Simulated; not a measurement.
# CO on Rh (Rhodium) (100), part 2 of 4

This session takes Rh (Rhodium) and sets out to prepare the clean (100) slab, then compare the adsorption sites of CO.

Earlier steps stand in the parts before.

### 4 Start: CO, top (Rh)

The COD entry's cell or inner coordinates are ideal or old and differ from later refinements, so a difference from it is no clean test against experiment.

File input.yaml:

```yaml
crystal:
  lattice:
    - [2.7248401399, 0.0, 0.0]
    - [0.0, 2.7248401399, 0.0]
    - [0.0, 0.0, 25.9302588217]
  atoms:
    - { symbol: Rh, position: [0.5, 0.5, 0.3278023585] }
    - { symbol: Rh, position: [0.0, 0.0, 0.4021075536] }
    - { symbol: Rh, position: [0.5, 0.5, 0.4765112626] }
    - { symbol: Rh, position: [0.0, 0.0, 0.5479619904] }
    - { symbol: C, position: [0.0, 0.0, 0.6343475531] }
    - { symbol: O, position: [0.0, 0.0, 0.678697284] }
basis:
  ecutwfc: 420
kpoints:
  mp_grid: { grid: [11, 11, 1] }
hamiltonian:
  xc: rpbe
scf:
  occupations: { method: gaussian, width: 0.1 }
output:
  forces: true
  eigenvalues: true
  write_density: true
  write_potential: true
  elf: true
  volumetric_format: npy
relax:
  adjacent_minimum: "off"
  f_tol: 0.03
  max_steps: 70
  constraints: [{ sites: [0, 1] }]
efield:
  axis: 3
  dipole_correction: true
```

Run with:

```bash
$ dft run input.yaml --threads 1 --pin off --max-ram 2560MiB --backend cpu --events-out ev --progress --plain --runs-dir out
```

The log of the run:

```text
Warning: RAYON_NUM_THREADS=1 ignored (pool sized by the plan → 1); use --threads N
[... 3 set-up lines as earlier in the session ...]
Pseudopotential: C, paw, valence charge 4, recommended cutoff 420 eV (normal), C.paw
Pseudopotential: O, paw, valence charge 6, recommended cutoff 420 eV (normal), O.paw
[... 5 set-up lines as earlier in the session ...]
Crystal: 6 atoms, lattice volume = 192.526 Å³
Basis set: ecut = 420 eV, 3843 PW (Γ), exchange–correlation on 40×40×360 points (8 copies of the dense FFT grid, shifted against one another)
Bands: 47, of which v1, the nominal top of the filled ones, is band 39 counted from 1 (38 counted from 0)
[... 1 set-up line as earlier in the session ...]
Space group: P4mm (ITA 99), of the structure as read, at distance tolerance 5.8e-5 Å
k-points: 21 of 121
[... 1 set-up line as earlier in the session ...]
Non-local potential: C, projectors of the file, l = 0: 2, l = 1: 2, l = 2: 1
Non-local potential: O, projectors of the file, l = 0: 2, l = 1: 2, l = 2: 1
[... 2 set-up lines as earlier in the session ...]
PAW frozen core: C, regenerated for the run's functional, and the local potential with it (the file was generated under x = pbe(κ = 0.804, μ = 0.2195149727645171), c = pbe(β = 0.06672455060314922))
PAW frozen core: O, regenerated for the run's functional, and the local potential with it (the file was generated under x = pbe(κ = 0.804, μ = 0.2195149727645171), c = pbe(β = 0.06672455060314922))
[... 1 set-up line as earlier in the session ...]
PAW one-centre angular grid: C, 110 points (default); XC on 64 Gauss nodes
PAW one-centre angular grid: O, 110 points (default); XC on 64 Gauss nodes
[... 3 set-up lines as earlier in the session ...]
SCF iter   1: F=—  HF=-26459.885048 eV  |F-HF|=—  |Δ(HF+E_count)|=         —  Δρ=1.13e-2  dr2=9.84e-1  ethr=1.77e-3  p=-0.007 e·Å  D=-6.46e-3 V/Å  ΔV_dip=0.17 eV  dr2_dipole=1.35e-3  V_vac-E_F(+/−)=4.88/4.71 eV  ⟨swp⟩=8.1  Hψ=4232  notcnv=0
efield: sawtooth ramp at fractional position 0.9532 (placed from the atoms, in the widest stretch of the axis that holds none; the zero of the levels goes with the place), width 0.1000; the density the first Hamiltonian is built on has a dipole p = -0.007 e·Å; the dipole correction subtracts the counter field D = -6.46e-3 V/Å, which shifts the + side's vacuum level by +0.17 eV against the − side's; the planar-averaged density in the ramp window peaks in size at 2.8e-5 e/Å³
preconditioner: auto → LDOS  [metal: Δε(μ)=0.038 eV  Ē_g=6.729 eV  σ=0.100 eV  W_gap=0.21  n_scr=30 (ndim 8)  ℏωp=18.2 eV  f_vac=0.546  D(μ)=6.51/eV (n_scr^D=48)  β→1.0]
SCF iter   2: F=—  HF=-26459.872322 eV  |F-HF|=—  |Δ(HF+E_count)|=   1.27e-2  Δρ=6.42e-3  dr2=1.23e-1  ethr=1.26e-3  p=-0.022 e·Å  D=-2.02e-2 V/Å  ΔV_dip=0.52 eV  dr2_dipole=1.69e-3  V_vac-E_F(+/−)=5.49/4.97 eV  ⟨swp⟩=2.0  Hψ=1268  notcnv=0  defer=32
SCF iter   3: F=—  HF=-26459.866720 eV  |F-HF|=—  |Δ(HF+E_count)|=   5.60e-3  Δρ=3.73e-3  dr2=3.69e-2  ethr=1.57e-4  p=-0.008 e·Å  D=-7.12e-3 V/Å  ΔV_dip=0.18 eV  dr2_dipole=2.51e-3  V_vac-E_F(+/−)=5.09/4.90 eV  ⟨swp⟩=2.1  Hψ=1571  notcnv=0  defer=33
SCF iter   4: F=—  HF=-26459.861716 eV  |F-HF|=—  |Δ(HF+E_count)|=   5.00e-3  Δρ=6.28e-4  dr2=1.20e-3  ethr=4.74e-5  p=-0.012 e·Å  D=-1.15e-2 V/Å  ΔV_dip=0.30 eV  dr2_dipole=2.64e-5  V_vac-E_F(+/−)=5.22/4.92 eV  ⟨swp⟩=2.0  Hψ=1296  notcnv=0  defer=20
SCF iter   5: F=—  HF=-26459.861547 eV  |F-HF|=—  |Δ(HF+E_count)|=   1.69e-4  Δρ=2.31e-4  dr2=1.67e-4  ethr=1.53e-6  p=-0.012 e·Å  D=-1.17e-2 V/Å  ΔV_dip=0.30 eV  dr2_dipole=4.29e-6  V_vac-E_F(+/−)=5.23/4.93 eV  ⟨swp⟩=2.0  Hψ=1364  notcnv=0  defer=20
SCF iter   6: F=-26459.861614 eV  HF=-26459.861610 eV  |F-HF|=3.38e-6  |Δ(HF+E_count)|=   6.28e-5  Δρ=7.45e-5  dr2=2.19e-5  ethr=2.88e-8  p=-0.013 e·Å  D=-1.19e-2 V/Å  ΔV_dip=0.31 eV  dr2_dipole=7.79e-8  V_vac-E_F(+/−)=5.24/4.93 eV  ⟨swp⟩=18.8  Hψ=10204  notcnv=0
SCF 1 converged in 6 iterations: F = -26459.861614 eV  dr2 = 2.19e-5
relax step   1: F+E_penalty+E_count = -26459.86161356 eV  Δ(F+E_penalty+E_count) = +0.000e0 eV  max|allowed force component| = 2.694e0 eV/Å  Δτ_max = 0.0000 Å  (6 SCF iters, dr2 threshold 2.25e-5 eV, accepted)
[... 2 set-up lines as earlier in the session ...]
iter 1 solved again at ethr=1.88e-3 eV; its pass at ethr=3.10e-3 eV (dr2=1.47e0 eV) is discarded
SCF iter   1: F=—  HF=-26460.598990 eV  |F-HF|=—  |Δ(HF+E_count)|=         —  Δρ=2.59e-2  dr2=1.49e0  ethr=1.88e-3  p=-0.013 e·Å  D=-1.19e-2 V/Å  ΔV_dip=0.31 eV  dr2_dipole=5.28e-1  V_vac-E_F(+/−)=5.26/4.95 eV  ⟨swp⟩=1.0  Hψ=4038  notcnv=0  defer=30
efield: sawtooth ramp at fractional position 0.9532 (handed on by an earlier solve), width 0.1000; the density the first Hamiltonian is built on has a dipole p = -0.013 e·Å; the dipole correction subtracts the counter field D = -1.19e-2 V/Å, which shifts the + side's vacuum level by +0.31 eV against the − side's; the planar-averaged density in the ramp window peaks in size at 4.8e-6 e/Å³
preconditioner: auto → LDOS  [metal: Δε(μ)=0.030 eV  Ē_g=6.894 eV  σ=0.100 eV  W_gap=0.17  n_scr=30 (ndim 8)  ℏωp=18.2 eV  f_vac=0.556  D(μ)=6.18/eV (n_scr^D=38)  β→1.0]
SCF iter   2: F=—  HF=-26460.612754 eV  |F-HF|=—  |Δ(HF+E_count)|=   1.38e-2  Δρ=1.28e-2  dr2=6.81e-1  ethr=1.88e-3  p=-0.052 e·Å  D=-4.86e-2 V/Å  ΔV_dip=1.26 eV  dr2_dipole=4.31e-2  V_vac-E_F(+/−)=6.14/4.87 eV  ⟨swp⟩=2.6  Hψ=1704  notcnv=0  defer=32
SCF iter   3: F=—  HF=-26460.526420 eV  |F-HF|=—  |Δ(HF+E_count)|=   8.63e-2  Δρ=6.28e-3  dr2=1.01e-1  ethr=8.73e-4  p=-0.047 e·Å  D=-4.43e-2 V/Å  ΔV_dip=1.15 eV  dr2_dipole=4.50e-3  V_vac-E_F(+/−)=6.03/4.88 eV  ⟨swp⟩=2.3  Hψ=1780  notcnv=0  defer=35
SCF iter   4: F=—  HF=-26460.507504 eV  |F-HF|=—  |Δ(HF+E_count)|=   1.89e-2  Δρ=1.19e-3  dr2=2.60e-3  ethr=1.29e-4  p=-0.039 e·Å  D=-3.69e-2 V/Å  ΔV_dip=0.96 eV  dr2_dipole=2.12e-4  V_vac-E_F(+/−)=5.83/4.88 eV  ⟨swp⟩=2.0  Hψ=1560  notcnv=0  defer=35
SCF iter   5: F=—  HF=-26460.506888 eV  |F-HF|=—  |Δ(HF+E_count)|=   6.17e-4  Δρ=3.10e-4  dr2=1.73e-4  ethr=3.33e-6  p=-0.041 e·Å  D=-3.87e-2 V/Å  ΔV_dip=1.00 eV  dr2_dipole=1.62e-5  V_vac-E_F(+/−)=5.88/4.87 eV  ⟨swp⟩=2.5  Hψ=1459  notcnv=0  defer=35
SCF iter   6: F=—  HF=-26460.506928 eV  |F-HF|=—  |Δ(HF+E_count)|=   4.07e-5  Δρ=1.01e-4  dr2=2.26e-5  ethr=1.28e-7  p=-0.041 e·Å  D=-3.86e-2 V/Å  ΔV_dip=1.00 eV  dr2_dipole=3.55e-6  V_vac-E_F(+/−)=5.87/4.87 eV  ⟨swp⟩=19.6  Hψ=10547  notcnv=0
SCF iter   7: F=-26460.506946 eV  HF=-26460.506940 eV  |F-HF|=5.68e-6  |Δ(HF+E_count)|=   1.19e-5  Δρ=4.14e-5  dr2=4.32e-6  ethr=2.90e-8  p=-0.041 e·Å  D=-3.86e-2 V/Å  ΔV_dip=1.00 eV  dr2_dipole=5.53e-8  V_vac-E_F(+/−)=5.87/4.87 eV  ⟨swp⟩=15.0  Hψ=9140  notcnv=0
SCF 2 converged in 7 iterations: F = -26460.506946 eV  dr2 = 4.32e-6
relax step   2: F+E_penalty+E_count = -26460.50694591 eV  Δ(F+E_penalty+E_count) = -6.453e-1 eV  max|allowed force component| = 1.937e0 eV/Å  Δτ_max = 0.1902 Å  (7 SCF iters, dr2 threshold 1.00e-4 eV, accepted)
SCF iter   1: F=—  HF=-26460.371534 eV  |F-HF|=—  |Δ(HF+E_count)|=         —  Δρ=2.57e-2  dr2=2.88e0  ethr=3.10e-3  p=-0.041 e·Å  D=-3.86e-2 V/Å  ΔV_dip=1.00 eV  dr2_dipole=1.19e0  V_vac-E_F(+/−)=5.93/4.92 eV  ⟨swp⟩=4.2  Hψ=3271  notcnv=0  defer=24
efield: sawtooth ramp at fractional position 0.9532 (handed on by an earlier solve), width 0.1000; the density the first Hamiltonian is built on has a dipole p = -0.041 e·Å; the dipole correction subtracts the counter field D = -3.86e-2 V/Å, which shifts the + side's vacuum level by +1.00 eV against the − side's; the planar-averaged density in the ramp window peaks in size at 8.7e-6 e/Å³
preconditioner: auto → LDOS  [metal: Δε(μ)=0.043 eV  Ē_g=7.151 eV  σ=0.100 eV  W_gap=0.24  n_scr=30 (ndim 8)  ℏωp=18.2 eV  f_vac=0.563  D(μ)=6.59/eV (n_scr^D=48)  β→1.0]
SCF iter   2: F=—  HF=-26460.368834 eV  |F-HF|=—  |Δ(HF+E_count)|=   2.70e-3  Δρ=1.64e-2  dr2=1.20e0  ethr=3.10e-3  p=-0.107 e·Å  D=-1.01e-1 V/Å  ΔV_dip=2.62 eV  dr2_dipole=3.27e-3  V_vac-E_F(+/−)=7.48/4.86 eV  ⟨swp⟩=2.8  Hψ=1819  notcnv=0  defer=27
SCF iter   3: F=—  HF=-26460.236505 eV  |F-HF|=—  |Δ(HF+E_count)|=   1.32e-1  Δρ=7.18e-3  dr2=1.64e-1  ethr=1.54e-3  p=-0.089 e·Å  D=-8.39e-2 V/Å  ΔV_dip=2.17 eV  dr2_dipole=2.73e-3  V_vac-E_F(+/−)=7.00/4.83 eV  ⟨swp⟩=2.9  Hψ=1836  notcnv=0  defer=28
SCF iter   4: F=—  HF=-26460.208637 eV  |F-HF|=—  |Δ(HF+E_count)|=   2.79e-2  Δρ=1.15e-3  dr2=6.25e-3  ethr=2.10e-4  p=-0.087 e·Å  D=-8.17e-2 V/Å  ΔV_dip=2.12 eV  dr2_dipole=2.26e-3  V_vac-E_F(+/−)=6.95/4.83 eV  ⟨swp⟩=2.0  Hψ=1614  notcnv=0  defer=28
SCF iter   5: F=—  HF=-26460.208352 eV  |F-HF|=—  |Δ(HF+E_count)|=   2.85e-4  Δρ=4.55e-4  dr2=9.23e-4  ethr=8.01e-6  p=-0.089 e·Å  D=-8.40e-2 V/Å  ΔV_dip=2.18 eV  dr2_dipole=1.06e-4  V_vac-E_F(+/−)=7.00/4.82 eV  ⟨swp⟩=2.0  Hψ=1584  notcnv=0  defer=28
SCF iter   6: F=—  HF=-26460.208544 eV  |F-HF|=—  |Δ(HF+E_count)|=   1.92e-4  Δρ=1.52e-4  dr2=2.77e-5  ethr=1.18e-6  p=-0.089 e·Å  D=-8.38e-2 V/Å  ΔV_dip=2.17 eV  dr2_dipole=4.60e-6  V_vac-E_F(+/−)=6.99/4.82 eV  ⟨swp⟩=2.0  Hψ=1397  notcnv=0  defer=28
SCF iter   7: F=-26460.208626 eV  HF=-26460.208622 eV  |F-HF|=3.92e-6  |Δ(HF+E_count)|=   7.79e-5  Δρ=4.91e-5  dr2=1.43e-5  ethr=3.55e-8  p=-0.089 e·Å  D=-8.40e-2 V/Å  ΔV_dip=2.18 eV  dr2_dipole=2.14e-6  V_vac-E_F(+/−)=7.00/4.82 eV  ⟨swp⟩=22.5  Hψ=10853  notcnv=0
SCF 3 converged in 7 iterations: F = -26460.208626 eV  dr2 = 1.43e-5
  Residual-converged pass: ⟨swp⟩=1.0  Hψ=1071  notcnv=0  max |occ|·‖R‖ = 7.0e-9 eV (tolerance 1.0e-8 eV)  dr2=1.43e-5  dr2_onsite=2.39e-7  max |Δocc| = 3.3e-11
relax step   3: F+E_penalty+E_count = -26460.20862566 eV  Δ(F+E_penalty+E_count) = +2.983e-1 eV  max|allowed force component| = 5.313e0 eV/Å  Δτ_max = 0.1947 Å  (7 SCF iters, dr2 threshold 1.00e-4 eV, rejected (line search))
[... 13 lines left out ...]
relax step   4: F+E_penalty+E_count = -26460.50604340 eV  Δ(F+E_penalty+E_count) = +9.025e-4 eV  max|allowed force component| = 3.807e0 eV/Å  Δτ_max = 0.0973 Å  (9 SCF iters, rejected (line search))
[... 12 lines left out ...]
relax step   5: F+E_penalty+E_count = -26460.58586252 eV  Δ(F+E_penalty+E_count) = -7.892e-2 eV  max|allowed force component| = 3.798e-1 eV/Å  Δτ_max = 0.0479 Å  (8 SCF iters, accepted)
[... 9 lines left out ...]
relax step   6: F+E_penalty+E_count = -26460.59185216 eV  Δ(F+E_penalty+E_count) = -5.990e-3 eV  max|allowed force component| = 1.986e-2 eV/Å  Δτ_max = 0.0629 Å  (6 SCF iters, dr2 threshold 9.01e-6 eV, accepted)
iter 1 solved again at ethr=3.45e-9 eV; its pass at ethr=3.10e-3 eV (dr2=2.69e-6 eV) is discarded
SCF iter   1: F=—  HF=-26460.592168 eV  |F-HF|=—  |Δ(HF+E_count)|=         —  Δρ=3.12e-5  dr2=2.72e-6  ethr=3.45e-9  p=-0.059 e·Å  D=-5.56e-2 V/Å  ΔV_dip=1.44 eV  dr2_dipole=2.71e-7  V_vac-E_F(+/−)=6.28/4.84 eV  ⟨swp⟩=1.8  Hψ=2514  notcnv=0
efield: sawtooth ramp at fractional position 0.9532 (handed on by an earlier solve), width 0.1000; the density the first Hamiltonian is built on has a dipole p = -0.059 e·Å; the dipole correction subtracts the counter field D = -5.56e-2 V/Å, which shifts the + side's vacuum level by +1.44 eV against the − side's; the planar-averaged density in the ramp window peaks in size at 4.8e-6 e/Å³
preconditioner: auto → LDOS  [metal: Δε(μ)=0.046 eV  Ē_g=6.957 eV  σ=0.100 eV  W_gap=0.25  n_scr=30 (ndim 8)  ℏωp=18.2 eV  f_vac=0.559  D(μ)=6.06/eV (n_scr^D=38)  β→1.0]
SCF iter   2: F=—  HF=-26460.591855 eV  |F-HF|=—  |Δ(HF+E_count)|=   3.13e-4  Δρ=4.25e-5  dr2=4.34e-6  ethr=3.45e-9  p=-0.059 e·Å  D=-5.56e-2 V/Å  ΔV_dip=1.44 eV  dr2_dipole=2.97e-7  V_vac-E_F(+/−)=6.28/4.84 eV  ⟨swp⟩=3.0  Hψ=1517  notcnv=0
SCF iter   3: F=—  HF=-26460.591854 eV  |F-HF|=—  |Δ(HF+E_count)|=   5.18e-7  Δρ=8.69e-6  dr2=2.23e-7  ethr=3.45e-9  p=-0.059 e·Å  D=-5.56e-2 V/Å  ΔV_dip=1.44 eV  dr2_dipole=1.82e-9  V_vac-E_F(+/−)=6.29/4.84 eV  ⟨swp⟩=2.0  Hψ=1321  notcnv=0
SCF iter   4: F=-26460.591855 eV  HF=-26460.591855 eV  |F-HF|=2.23e-8  |Δ(HF+E_count)|=   6.43e-8  Δρ=2.14e-6  dr2=1.91e-8  ethr=1.28e-10  p=-0.059 e·Å  D=-5.56e-2 V/Å  ΔV_dip=1.44 eV  dr2_dipole=5.42e-10  V_vac-E_F(+/−)=6.29/4.84 eV  ⟨swp⟩=13.0  Hψ=7688  notcnv=0
SCF 7 converged in 4 iterations: F = -26460.591855 eV  dr2 = 1.91e-8
relax step   7: F+E_penalty+E_count = -26460.59185455 eV  Δ(F+E_penalty+E_count) = -2.390e-6 eV  max|allowed force component| = 2.021e-2 eV/Å  Δτ_max = 0.0000 Å  (4 SCF iters, accepted)
WARN: The input density's exchange-correlation potential varies sharply where the density is thin. Do not read a vacuum level from v_tot or v_xc, or from such a field of the output density. On a cell that repeats whose density bears no net charge and no dipole along the vacuum's axis use v_es (v_loc + v_h of the components); under efield.dipole_correction with no amplitude use v_es + v_field, which holds any external_charges[].barrier, or the levels of the report's work_function block, which leave it out; under a non-zero efield.amplitude the vacuum is tilted and has no level; on a cell that repeats and bears such a dipole with no correction it is tilted too, and efield.dipole_correction with no amplitude gives each side of its ramp a level where efield: is served; in a cell that repeats whose density bears a net charge (total_charge, or a fill off its count) it is curved and has none; of a slab under crystal.periodic whose density bears no net charge use v_es, which has a level on each side, short of where the two are joined; of another it falls or rises all the way out and has none; of a slab beside external_charges read slab_vacuum_level instead, which it has where they leave it neutral. The grid or the basis barely resolves most such structure, and the values can differ between equally converged runs; as a rule a tighter scf.convergence.dr2_threshold does not remove it. Where the density itself ripples (under the LDA too) a higher basis.ecutwfc lessens it. The files hold the spikes' plane waves up to the density's cutoff. Files: v_tot and the like, and their columns of v_z.tsv (output.write_potential); v_xc and the like, and their columns of v_comp_z.tsv (output.write_potential_components); where files of the output density stand in their place, no point of their own thin density is over the threshold below, and this is of outcome.potential() and, of a run that writes arrays (npy), the arrays of these names. Measured: with its Gaussian average of σ = 0.25 Å subtracted twice, the exchange-correlation potential is over 0.1 eV at 22 of the grid points where the equally averaged density (valence and model cores) is under 1e-3 e/Å³, and 0.115 eV at the most among them, at an averaged density of 3.1e-8 e/Å³. See output.write_potential in the manual, Limitations
SCF converged after 4 iterations
Free energy (F): -26460.591855 eV
Harris-Foulkes:  -26460.591855 eV  (|F-HF|=2.23e-8)
Internal energy: -26460.561546 eV  (E = F + TS)
E sigma→0 (E₀):  -26460.576700 eV
Entropy (-TS):   -0.030308 eV (-5.051 meV/atom)
Fermi energy:    3.508383 eV
Dipole field:    D = -0.055661 V/Å  (p = -0.059221 e·Å, saw-weighted, corrected)
Work function:   Φ+ = 6.2862 eV   Φ− = 4.8429 eV
Levels:          The Fermi level and band energies are counted from a zero that moves with the ramp; work functions are not
--- Per-component energies (eV) ---
  E_band       = -1666.156009
  E_kinetic    = 2547.686295
  E_local      = -136729.366396  (includes V_loc(G=0)·N_el)
  E_nonlocal   = 1492.465805
  E_hartree    = 66705.469098
  E_xc         = -1004.877477
  E_vxc        = -1259.425959  (∫ρ·V_xc dr)
  E_paw        = -14637.370491  (= ΣΔE_a)
  E_vpaw       = -1124.345785  (= ΣTr[D̂ρ^β])
  E_aug_tail   = 0.006036  (compensation charges beyond the density's cutoff)
  E_efield     = 0.001648  (sawtooth field / dipole correction)
  E_vefield    = -4.136074  (∫n·V_field dr)
  E_ewald      = 55165.876095
  E_core_change = -0.452159  (= ΣΔE_core)
  E_smearing   = -0.030308  (= −TS)
  E_closure    = 0.000000  (closes the sum)
  Σ components = -26460.591855   (vs F -26460.591855, Δ=0.00e0)
--- Forces (eV/Å), atoms counted from 1 ---
  atom   1  Rh     0.00000000     0.00000000     0.46471560
  atom   2  Rh     0.00000000     0.00000000    -0.49738106
  atom   3  Rh     0.00000000     0.00000000     0.00199712
  atom   4  Rh     0.00000000     0.00000000     0.00770421
  atom   5  C      0.00000000     0.00000000     0.00277947
  atom   6  O      0.00000000     0.00000000     0.02021473
  max |Σ_I F_I| component: 3.01e-5 eV/Å
--- Band table (eV; the first three rows and the last of 21) ---
  k-point 0: bands = ["-75.2305", "-75.1874", "-75.1137", "-74.5396", "-43.4891", "-43.1988", "-42.9625", "-42.9625", "-42.8743", "-42.8282", "-42.8282", "-42.7033", "-42.7033", "-42.3161", "-42.2997", "-42.2997", "-20.2430", "-6.7763", "-3.8781", "-3.2011", "-2.0358", "-1.7557", "-1.7519", "-1.4532", "-1.4532", "-1.2788", "-0.9363", "-0.1312", "0.4762", "0.9799", "0.9799", "1.8154", "1.8154", "1.9725", "2.3604", "2.7813", "2.9640", "2.9640", "3.2875", "3.3140", "3.7711", "4.0656", "4.0743", "4.0743", "5.5462", "8.3182", "8.4804"]
  k-point 1: bands = ["-75.2269", "-75.1846", "-75.1125", "-74.5372", "-43.4847", "-43.1980", "-42.9978", "-42.9576", "-42.8792", "-42.8442", "-42.8266", "-42.7269", "-42.7026", "-42.3265", "-42.3130", "-42.2979", "-20.2140", "-6.7074", "-3.8171", "-3.0562", "-1.9472", "-1.6875", "-1.6035", "-1.5701", "-1.4313", "-1.1257", "-0.8011", "-0.0465", "0.5669", "0.9054", "1.0217", "1.4468", "1.7540", "2.0659", "2.4244", "2.5130", "2.6381", "2.8368", "3.3521", "3.4214", "3.5472", "3.9408", "4.1202", "4.1700", "6.2976", "8.1520", "8.5116"]
  k-point 2: bands = ["-75.2170", "-75.1770", "-75.1095", "-74.5307", "-43.4739", "-43.1995", "-43.0794", "-42.9441", "-42.9164", "-42.8828", "-42.8227", "-42.7778", "-42.7006", "-42.3944", "-42.3081", "-42.2930", "-20.1350", "-6.5150", "-3.7212", "-2.6738", "-2.2443", "-1.6413", "-1.3724", "-1.3104", "-1.0801", "-0.9904", "-0.2084", "0.3194", "0.7278", "0.8791", "1.0552", "1.1246", "1.4687", "1.5677", "2.1904", "2.2661", "2.6542", "2.6960", "3.0778", "3.1894", "3.3765", "3.8081", "4.1936", "4.9776", "7.3059", "7.5743", "8.6000"]
  k-point 20: bands = ["-75.1537", "-75.1195", "-75.0727", "-74.4789", "-43.3868", "-43.2960", "-43.2937", "-43.1238", "-43.1165", "-43.0175", "-42.9713", "-42.9702", "-42.9269", "-42.5874", "-42.5870", "-42.2817", "-19.5331", "-4.9573", "-3.6399", "-3.6045", "-2.8364", "-1.9028", "-1.5774", "-1.5589", "-1.5380", "-0.8833", "-0.6635", "-0.4086", "-0.3945", "1.1264", "1.1633", "2.8772", "3.0819", "3.1269", "3.3313", "3.7312", "4.1428", "4.3213", "4.4647", "4.7695", "5.3282", "5.8867", "5.9049", "8.0188", "8.7923", "10.4536", "11.3615"]
--- Relaxed structure (7 steps of the walk, 5 accepted, 0 SCFs on fresh bases) ---
  F+E_penalty+E_count = -26460.59185455 eV   max|allowed force component| = 2.021e-2 eV/Å
  atoms:
    - { symbol: Rh, position: [0.5, 0.5, 0.32780235849999995] }
    - { symbol: Rh, position: [0.0, 0.0, 0.40210755359999995] }
    - { symbol: Rh, position: [0.5, 0.5, 0.4757214040833743] }
    - { symbol: Rh, position: [1.9878883495851209e-35, 0.0, 0.5522465710836469] }
    - { symbol: C, position: [8.282868123271337e-37, 0.0, 0.623403795593289] }
    - { symbol: O, position: [1.1043824164361783e-35, 0.0, 0.6679951059717822] }
```

Run time: 2.3 min. Hardware: 1 thread of Intel Xeon Platinum 8375C at 2.90GHz (Ice Lake), shared host; peak memory 0.51 GiB.

Relaxation path:

```
step  E - E(step 1) (eV/cell)  largest force component (eV/Å)
   1                   0.0000                          2.6940
   2                  -0.6453                          1.9367
   3                  -0.3470                          5.3130
   4                  -0.6444                          3.8070
   5                  -0.7242                          0.3798
   6                  -0.7302                          0.0199
   7                  -0.7302                          0.0202
```

Step 1 is the start. Steps 3, 4 were tried and not accepted.

Read from this run: work function 6.29 eV (top face), 4.84 eV (bottom face); dipole along +c -0.059 e·Å per cell.

Density in a lattice plane of the grid's cell (edges 2.72 and 25.93 Å, at 0.000 of the third edge), which holds Rh and C and O.

Ten even steps from '0' (0.00 e/Å³) to '9' (14.95 e/Å³):
```
000000
000000
000000
000000
000000
000000
310001
100000
950005
000000
000000
950005
000000
000000
000000
000000
000000
000000
000000
000000
```
Columns run along the first of these edges and rows up along the second, over one cell in 6 and 20 even steps from the bottom left corner. Atoms in the plane (fractional): Rh at (0.00, 0.40), Rh at (0.00, 0.55), C at (0.00, 0.62), O at (0.00, 0.67).

ELF in the same plane.

Ten even steps from '0' (0.00) to '9' (0.86):
```
000000
000000
000000
000000
000000
994049
885058
995159
883338
123332
223332
884348
222222
222322
000000
000000
000000
000000
000000
000000
```
Columns run along the first of these edges and rows up along the second, over one cell in 6 and 20 even steps from the bottom left corner. Atoms in the plane (fractional): Rh at (0.00, 0.40), Rh at (0.00, 0.55), C at (0.00, 0.62), O at (0.00, 0.67).

Both are smooth fields of the valence electrons: close to the nuclei they are not physical.

Outside the cores ELF peaks at 0.91 beside O, off the lines to its neighbours, 0.6 Å from O; 0.86 beside C, off the lines to its neighbours, 0.6 Å from C; 0.84 on the O–C line, 0.6 Å from O.

[end of part 2 of 4]
